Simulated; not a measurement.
# KCaHfBiO6: normal modes, part 3 of 3

The task, for KCaHfBiO6: relax the cell and compute the harmonic modes.

DFT PBEsol, scalar-relativistic, plane waves, PAW. Earlier steps stand in the parts before.

**4. The undisturbed cell**

input.yaml reads:

```yaml
crystal:
  lattice:
    - [0.0, 4.1127386754, 4.1127386754]
    - [4.1127386754, 0.0, 4.1127386754]
    - [4.1127386754, 4.1127386754, 0.0]
  atoms:
    - { symbol: K, position: [0.25, 0.25, 0.25] }
    - { symbol: Ca, position: [0.75, 0.75, 0.75] }
    - { symbol: Hf, position: [0.5, 0.5, 0.5] }
    - { symbol: Bi, position: [0.0, 0.0, 0.0] }
    - { symbol: O, position: [0.7484703242, 0.2515296758, 0.2515296758] }
    - { symbol: O, position: [0.2515296758, 0.7484703242, 0.7484703242] }
    - { symbol: O, position: [0.7484703242, 0.7484703242, 0.2515296758] }
    - { symbol: O, position: [0.2515296758, 0.2515296758, 0.7484703242] }
    - { symbol: O, position: [0.2515296758, 0.7484703242, 0.2515296758] }
    - { symbol: O, position: [0.7484703242, 0.2515296758, 0.7484703242] }
basis:
  ecutwfc: 420
kpoints:
  mp_grid: { grid: [6, 6, 6] }
hamiltonian:
  xc: pbesol
scf:
  occupations: { method: gaussian, width: 0.05 }
output:
  forces: true
  stress: true
  eigenvalues: true
```

The run is started by

```bash
$ dft run input.yaml --threads 2 --pin off --max-ram 5120MiB --backend cpu --events-out ev --progress --plain --runs-dir out
```

The program printed:

```text
Warning: RAYON_NUM_THREADS=2 ignored (pool sized by the plan → 2); use --threads N
Engine: dft, x86_64-unknown-linux-gnu
Pseudopotentials: kind: paw
Pseudopotential: K, paw, valence charge 9, recommended cutoff 420 eV (normal), K.paw
Pseudopotential: Ca, paw, valence charge 10, recommended cutoff 420 eV (normal), Ca.paw
Pseudopotential: Hf, paw, valence charge 26, recommended cutoff 420 eV (normal), Hf.paw
Pseudopotential: Bi, paw, valence charge 15, recommended cutoff 420 eV (normal), Bi.paw
Pseudopotential: O, paw, valence charge 6, recommended cutoff 420 eV (normal), O.paw
Functional definition: PBEsol
  exchange = pbesol_x
  correlation = pbesol_c
Crystal: 10 atoms, lattice volume = 139.131 Å³
Basis set: ecut = 420 eV, 2733 PW (Γ), exchange–correlation on 80×80×80 points (8 copies of the dense FFT grid, shifted against one another)
Bands: 58, of which v1, the nominal top of the filled ones, is band 48 counted from 1 (47 counted from 0)
Symmetry: 24 space group operations
Space group: F-43m (ITA 216), of the structure as read, at distance tolerance 5.2e-5 Å
k-points: 16 of 216 (time reversal used)
Non-local potential: K, projectors of the file, l = 0: 3, l = 1: 2, l = 2: 2
Non-local potential: Ca, projectors of the file, l = 0: 3, l = 1: 2, l = 2: 2
Non-local potential: Hf, projectors of the file, l = 0: 3, l = 1: 2, l = 2: 2, l = 3: 3
Non-local potential: Bi, projectors of the file, l = 0: 2, l = 1: 2, l = 2: 2, l = 3: 2
Non-local potential: O, projectors of the file, l = 0: 2, l = 1: 2, l = 2: 1
PAW form: soft (Blöchl's): semilocal exchange-correlation on the pseudo side does not see the compensation charge
PAW frozen core: K, regenerated for the run's functional, and the local potential with it (the file was generated under x = pbe(κ = 0.804, μ = 0.2195149727645171), c = pbe(β = 0.06672455060314922))
PAW frozen core: Ca, regenerated for the run's functional, and the local potential with it (the file was generated under x = pbe(κ = 0.804, μ = 0.2195149727645171), c = pbe(β = 0.06672455060314922))
PAW frozen core: Hf, regenerated for the run's functional, and the local potential with it (the file was generated under x = pbe(κ = 0.804, μ = 0.2195149727645171), c = pbe(β = 0.06672455060314922))
PAW frozen core: Bi, regenerated for the run's functional, and the local potential with it (the file was generated under x = pbe(κ = 0.804, μ = 0.2195149727645171), c = pbe(β = 0.06672455060314922))
PAW frozen core: O, regenerated for the run's functional, and the local potential with it (the file was generated under x = pbe(κ = 0.804, μ = 0.2195149727645171), c = pbe(β = 0.06672455060314922))
PAW one-centre angular grid: K, 110 points (default); XC on 64 Gauss nodes
PAW one-centre angular grid: Ca, 110 points (default); XC on 64 Gauss nodes
PAW one-centre angular grid: Hf, 590 points (default); XC on 64 Gauss nodes
PAW one-centre angular grid: Bi, 590 points (default); XC on 64 Gauss nodes
PAW one-centre angular grid: O, 110 points (default); XC on 64 Gauss nodes
Initial density: superposition of atomic densities (neutral atoms: chi_scale 0, normalization atom), corrected by the library's trained network
Initial wavefunctions: pseudopotential atomic-orbital guess
Functional: x = pbesol(κ = 0.804, μ = 0.12345679012345678), c = pbesol(β = 0.046)
SCF iter   1: F=—  HF=-34521.718140 eV  |F-HF|=—  |Δ(HF+E_count)|=         —  Δρ=1.57e-2  dr2=2.85e-1  ethr=1.77e-3  ⟨swp⟩=7.2  Hψ=3849  notcnv=0  defer=4
preconditioner: auto → Resta (q_TF=auto, 2.565 Å⁻¹)  ε∞=4.2  [insulator: Δε(μ)=1.635 eV  Ē_g=16.977 eV  σ=0.050 eV  W_gap=1.00  n_scr=50 (ndim 8)  ℏωp=30.2 eV  f_vac=0.023  D(μ)=0.00/eV (n_scr^D=0)  ε∞_Penn≈4.2]
SCF iter   2: F=—  HF=-34521.643753 eV  |F-HF|=—  |Δ(HF+E_count)|=   7.44e-2  Δρ=2.98e-3  dr2=6.21e-3  ethr=2.97e-4  ⟨swp⟩=3.0  Hψ=1849  notcnv=0  defer=37
SCF iter   3: F=—  HF=-34521.642884 eV  |F-HF|=—  |Δ(HF+E_count)|=   8.69e-4  Δρ=1.29e-3  dr2=1.68e-3  ethr=6.47e-6  ⟨swp⟩=2.1  Hψ=1429  notcnv=0  defer=21
automatic band count: iteration 3 solves 57 bands in place of 58: the levels show a gap, and the empty bands left out lie too high to hold charge; the band table lists the bands solved (type scf.n_extra_bands for more)
SCF iter   4: F=—  HF=-34521.643052 eV  |F-HF|=—  |Δ(HF+E_count)|=   1.68e-4  Δρ=4.38e-4  dr2=2.34e-4  ethr=1.75e-6  ⟨swp⟩=2.0  Hψ=1303  notcnv=0  defer=21
SCF iter   5: F=—  HF=-34521.642886 eV  |F-HF|=—  |Δ(HF+E_count)|=   1.66e-4  Δρ=1.46e-4  dr2=2.37e-5  ethr=2.44e-7  ⟨swp⟩=2.0  Hψ=1564  notcnv=0  defer=21
SCF iter   6: F=—  HF=-34521.642929 eV  |F-HF|=—  |Δ(HF+E_count)|=   4.29e-5  Δρ=3.11e-5  dr2=2.00e-6  ethr=2.47e-8  ⟨swp⟩=2.0  Hψ=1630  notcnv=0  defer=21
SCF iter   7: F=-34521.642930 eV  HF=-34521.642930 eV  |F-HF|=5.52e-9  |Δ(HF+E_count)|=   6.47e-7  Δρ=6.81e-6  dr2=9.33e-8  ethr=1.04e-10  ⟨swp⟩=7.1  Hψ=4625  notcnv=0
SCF 1 converged in 7 iterations: F = -34521.642930 eV  dr2 = 9.33e-8
SCF converged after 7 iterations
Free energy (F): -34521.642930 eV
Harris-Foulkes:  -34521.642930 eV  (|F-HF|=5.52e-9)
Internal energy: -34521.642930 eV  (E = F + TS)
E sigma→0 (E₀):  -34521.642930 eV
Fermi energy:    9.825326 eV
--- Per-component energies (eV) ---
  E_band       = -396.206927
  E_kinetic    = 2303.889841
  E_local      = -11576.630333  (includes V_loc(G=0)·N_el)
  E_nonlocal   = -294.437128
  E_hartree    = 4830.337226
  E_xc         = -1150.545117
  E_vxc        = -1300.902757  (∫ρ·V_xc dr)
  E_paw        = -19839.381075  (= ΣΔE_a)
  E_vpaw       = 811.174771  (= ΣTr[D̂ρ^β])
  E_aug_tail   = 0.014368  (compensation charges beyond the density's cutoff)
  E_ewald      = -8796.669962
  E_core_change = 1.779251  (= ΣΔE_core)
  E_smearing   = -0.000000  (= −TS)
  E_closure    = 0.000000  (closes the sum)
  Σ components = -34521.642930   (vs F -34521.642930, Δ=0.00e0)
--- Forces (eV/Å), atoms counted from 1 ---
  atom   1  K      0.00000000    -0.00000000     0.00000000
  atom   2  Ca    -0.00000000     0.00000000     0.00000000
  atom   3  Hf    -0.00000000     0.00000000     0.00000000
  atom   4  Bi     0.00000000    -0.00000000     0.00000000
  atom   5  O      0.00133351     0.00000000    -0.00000000
  atom   6  O     -0.00133351    -0.00000000     0.00000000
  atom   7  O      0.00000000    -0.00000000    -0.00133351
  atom   8  O     -0.00000000     0.00000000     0.00133351
  atom   9  O     -0.00000000     0.00133351     0.00000000
  atom  10  O      0.00000000    -0.00133351     0.00000000
  max |Σ_I F_I| component: 1.38e-17 eV/Å
--- Stress (GPa, compression-positive) ---
       -0.008530      -0.000000      -0.000000
        0.000000      -0.008530       0.000000
       -0.000000       0.000000      -0.008530
  P = ⅓ Tr σ = -0.0085 GPa (-0.085 kbar)
--- Band table (eV; the first three rows and the last of 16) ---
  k-point 0: bands = ["-50.9733", "-30.8585", "-19.9031", "-19.9031", "-19.9031", "-18.1577", "-13.2056", "-13.2056", "-12.6333", "-12.6333", "-12.6333", "-11.8876", "-11.8876", "-11.8876", "-9.0866", "-7.2207", "-7.2207", "-7.2207", "-6.6151", "-6.6151", "-1.8760", "-1.8760", "-1.8760", "-0.8100", "-0.8100", "-0.8100", "-0.8019", "-0.8019", "-0.8019", "-0.8005", "-0.4233", "5.0112", "5.0112", "5.0112", "5.8536", "5.8536", "5.8536", "6.2523", "6.2523", "7.9462", "7.9462", "7.9462", "8.1065", "8.1065", "8.1065", "8.9530", "8.9530", "8.9530", "10.7412", "13.6494", "13.6494", "13.6494", "13.9441", "13.9441", "13.9606", "15.0929", "15.0929"]
  k-point 1: bands = ["-50.9733", "-30.8585", "-19.9039", "-19.9032", "-19.9032", "-18.1567", "-13.2024", "-13.2024", "-12.6328", "-12.6328", "-12.6317", "-11.8957", "-11.8887", "-11.8887", "-9.0006", "-7.3659", "-7.3558", "-7.3558", "-6.4622", "-6.4622", "-1.8635", "-1.8635", "-1.8341", "-0.8758", "-0.8041", "-0.8041", "-0.8019", "-0.8019", "-0.8018", "-0.8002", "-0.1291", "4.6893", "4.6893", "4.7238", "5.8380", "5.8745", "5.8745", "6.6442", "6.6442", "7.6712", "7.7657", "7.7657", "8.0034", "8.1705", "8.1705", "8.7949", "8.7949", "8.8822", "11.2324", "13.7265", "13.7761", "13.7761", "14.1250", "14.1250", "14.2514", "15.1442", "15.1867"]
  k-point 2: bands = ["-50.9733", "-30.8584", "-19.9054", "-19.9036", "-19.9036", "-18.1548", "-13.1960", "-13.1960", "-12.6318", "-12.6318", "-12.6285", "-11.9111", "-11.8909", "-11.8909", "-8.7775", "-7.7000", "-7.5374", "-7.5374", "-6.2449", "-6.2449", "-1.8380", "-1.8380", "-1.7480", "-0.9265", "-0.8021", "-0.8021", "-0.8017", "-0.7997", "-0.7913", "-0.7913", "0.4398", "4.1043", "4.2445", "4.2445", "5.8466", "6.0437", "6.0437", "6.9708", "7.0859", "7.0859", "7.4740", "7.4740", "8.1584", "8.2836", "8.2836", "8.4814", "8.4814", "8.6999", "12.0508", "13.8891", "13.9126", "13.9126", "14.5643", "14.6123", "14.6123", "15.3519", "15.3519"]
  k-point 15: bands = ["-50.9733", "-30.8584", "-19.9055", "-19.9042", "-19.9036", "-18.1526", "-13.2136", "-13.1987", "-12.6296", "-12.6293", "-12.6271", "-11.9154", "-11.9022", "-11.8982", "-8.7913", "-7.6419", "-7.2677", "-7.2195", "-6.8224", "-6.3593", "-1.7800", "-1.7609", "-1.7191", "-0.8526", "-0.8181", "-0.8112", "-0.8024", "-0.8020", "-0.8018", "-0.7990", "0.0870", "4.2107", "5.1449", "5.2985", "5.6792", "6.1475", "6.2649", "6.6252", "6.9508", "7.0518", "7.3250", "7.3532", "7.4274", "7.6815", "7.7979", "7.8514", "8.1668", "8.7120", "11.2205", "14.3760", "14.5245", "14.7118", "14.8839", "15.0224", "15.0723", "15.4548", "15.5473"]
```

It took 3.5 s on 2 threads of Intel Xeon 6975P-C (Granite Rapids), shared host; peak memory 0.51 GiB.

The reference gives a free energy of -34521.6429 eV, pressure -0.01 GPa, largest force 0.001 eV/Å and gap on the mesh 1.74 eV.

**5. A further run, with the input changed**

Edit input.yaml of step 4 so:

```diff
@@ -21,3 +21,3 @@
 hamiltonian:
-  xc: pbesol
+  xc: r2scan
 scf:
@@ -26,3 +26,4 @@
   forces: true
+  eigenvalues: true
   stress: true
-  eigenvalues: true
+total_charge: 1
```

The run is started by

```bash
$ dft run input.yaml --threads 2 --pin off --max-ram 5120MiB --backend cpu --events-out ev --progress --plain --runs-dir out
```

The program printed (excerpt; [...] marks lines left out):

```text
Warning: basis.ecutwfc = 420 eV is below the records' recommended 500 eV, and the density's cutoff is lower with it unless basis.ecutrho_ratio is high enough to keep the records' density cutoff: compare with a run at a higher cutoff
Warning: RAYON_NUM_THREADS=2 ignored (pool sized by the plan → 2); use --threads N
[...]
[... 1 set-up line as earlier in the session ...]
Pseudopotential: K, paw, valence charge 9, recommended cutoff 500 eV (meta_gga), K.paw
Pseudopotential: Ca, paw, valence charge 10, recommended cutoff 500 eV (meta_gga), Ca.paw
[...]
  atom   2  Ca    -0.00000000     0.00000000    -0.00000000
  atom   3  Hf    -0.00000000     0.00000000    -0.00000000
  atom   4  Bi     0.00000000    -0.00000000     0.00000000
  atom   5  O     -0.25546690     0.00000000     0.00000000
  atom   6  O      0.25546690    -0.00000000    -0.00000000
  atom   7  O      0.00000000    -0.00000000     0.25546690
  atom   8  O     -0.00000000     0.00000000    -0.25546690
[...]
--- Stress (GPa, compression-positive) ---
        6.163276       0.000000      -0.000000
        0.000000       6.163276       0.000000
       -0.000000       0.000000       6.163276
  P = ⅓ Tr σ = 6.1633 GPa (61.633 kbar)
--- Band table (eV; the first three rows and the last of 16) ---
[...]
```

Run time: 7 s. Hardware: 2 threads of Intel Xeon 6975P-C (Granite Rapids), shared host; peak memory 0.73 GiB.

**6. A look at that input**

The program finished normally, with warnings (cutoff below recommended). Its log warns: «basis.ecutwfc = 420 eV is below the records' recommended 500 eV ...»

In the input, total_charge is 1. With this charge the calculation describes a differently charged system.

To undo it: delete total_charge (the default then holds).

```
    run     ending   energy change  pressure (GPa)  gap (eV)  force (eV/Å)  cycles   time
 step 4  converged               -             0.0      1.74          0.00       7  3.5 s
altered  converged  not comparable             6.2      0.00          0.26       9    7 s
```

A change of functional and charge puts the total energy on another scale; the pressure goes from 0.0 to 6.2 GPa, the Fermi level moves into a band, so no gap parts filled from empty levels (it was 1.74 eV) and the largest force goes from 0.00 to 0.26 eV/Å. The cutoff is under what these potentials recommend, as the log warns, so basis error is mixed in. Cost: 9 SCF cycles against 7, 7 s against 3.5 s.

**7. Normal modes**

Edit input.yaml of step 4 so:

```diff
@@ -25,4 +25,8 @@
 output:
-  forces: true
-  stress: true
   eigenvalues: true
+phonons:
+  method: fd
+  supercell: [1, 1, 1]
+  amplitude: 0.02
+  eigenvectors: true
+  dielectric: false
```

The run is started by

```bash
$ dft run input.yaml --threads 2 --pin off --max-ram 5120MiB --backend cpu --events-out ev --progress --plain --runs-dir out
```

The program printed (excerpt; [...] marks lines left out):

```text
Warning: RAYON_NUM_THREADS=2 ignored (pool sized by the plan → 2); use --threads N
[...]
[... 5 set-up lines as earlier in the session ...]
[...]
  Γ frequencies (cm⁻¹): -194.46 -194.46 -194.46 -147.30 -147.30 -147.30 0.00 0.00 0.00 150.73 150.73 150.73 180.60 180.60 180.60 196.82 196.82 196.82 234.61 234.61 234.61 338.41 338.41 338.41 610.86 610.86 623.15 623.15 623.15 811.53
  density of states and harmonic sums: on the 13×13×13 q-mesh, interpolated from the force constants of a 1×1×1 supercell (no non-analytic term)
  largest difference from the sums on the solved wave vectors: F 5.73e-1 eV, S 8.42e-4 and C_V 2.74e-4 eV/K
[...]
```

Run time: 84 s. Hardware: 2 threads of Intel Xeon 6975P-C (Granite Rapids), shared host; peak memory 1 GiB.

Wavenumbers in cm⁻¹, from the file of eigenvectors (i: imaginary; no LO–TO term): 1: 194i, 2: 194i, 3: 194i, 4: 147i, 5: 147i, 6: 147i, 7: 0, 8: 0, 9: 0, 10: 151, 11: 151, 12: 151, 13: 181, 14: 181, 15: 181, 16: 197, 17: 197, 18: 197, 19: 235, 20: 235, 21: 235, 22: 338, 23: 338, 24: 338, 25: 611, 26: 611, 27: 623, 28: 623, 29: 623, 30: 812. Three modes near zero are the rigid translations.

**8. Summary of results**

The summary covers parts 1 to 3. Changes of volume or cell count from the first structure of part 1.

| quantity | value |
| --- | --- |
| relaxed cell (conventional) | a = 8.225 Å, b = 8.225 Å, c = 8.225 Å, α = 90.00°, β = 90.00°, γ = 90.00° |
| space group (0.01 Å) | F-43m (No. 216) |
| volume | 13.91 Å³/atom |
| formation energy (elements from runs with the same settings, not shown) | -2.22 eV/atom |
| modes | 30 from 194i to 812 cm⁻¹ |
| step 5, run with xc r2scan, total_charge 1 (against step 4) | converged, 9 SCF cycles; not a sound result |

In words: The cell shrank by 3.6 % in volume on relaxing. 6 modes are unstable at this geometry, the strongest at 194i cm⁻¹. Spin-orbit coupling is left out, which matters for the bands of Bi, Hf.
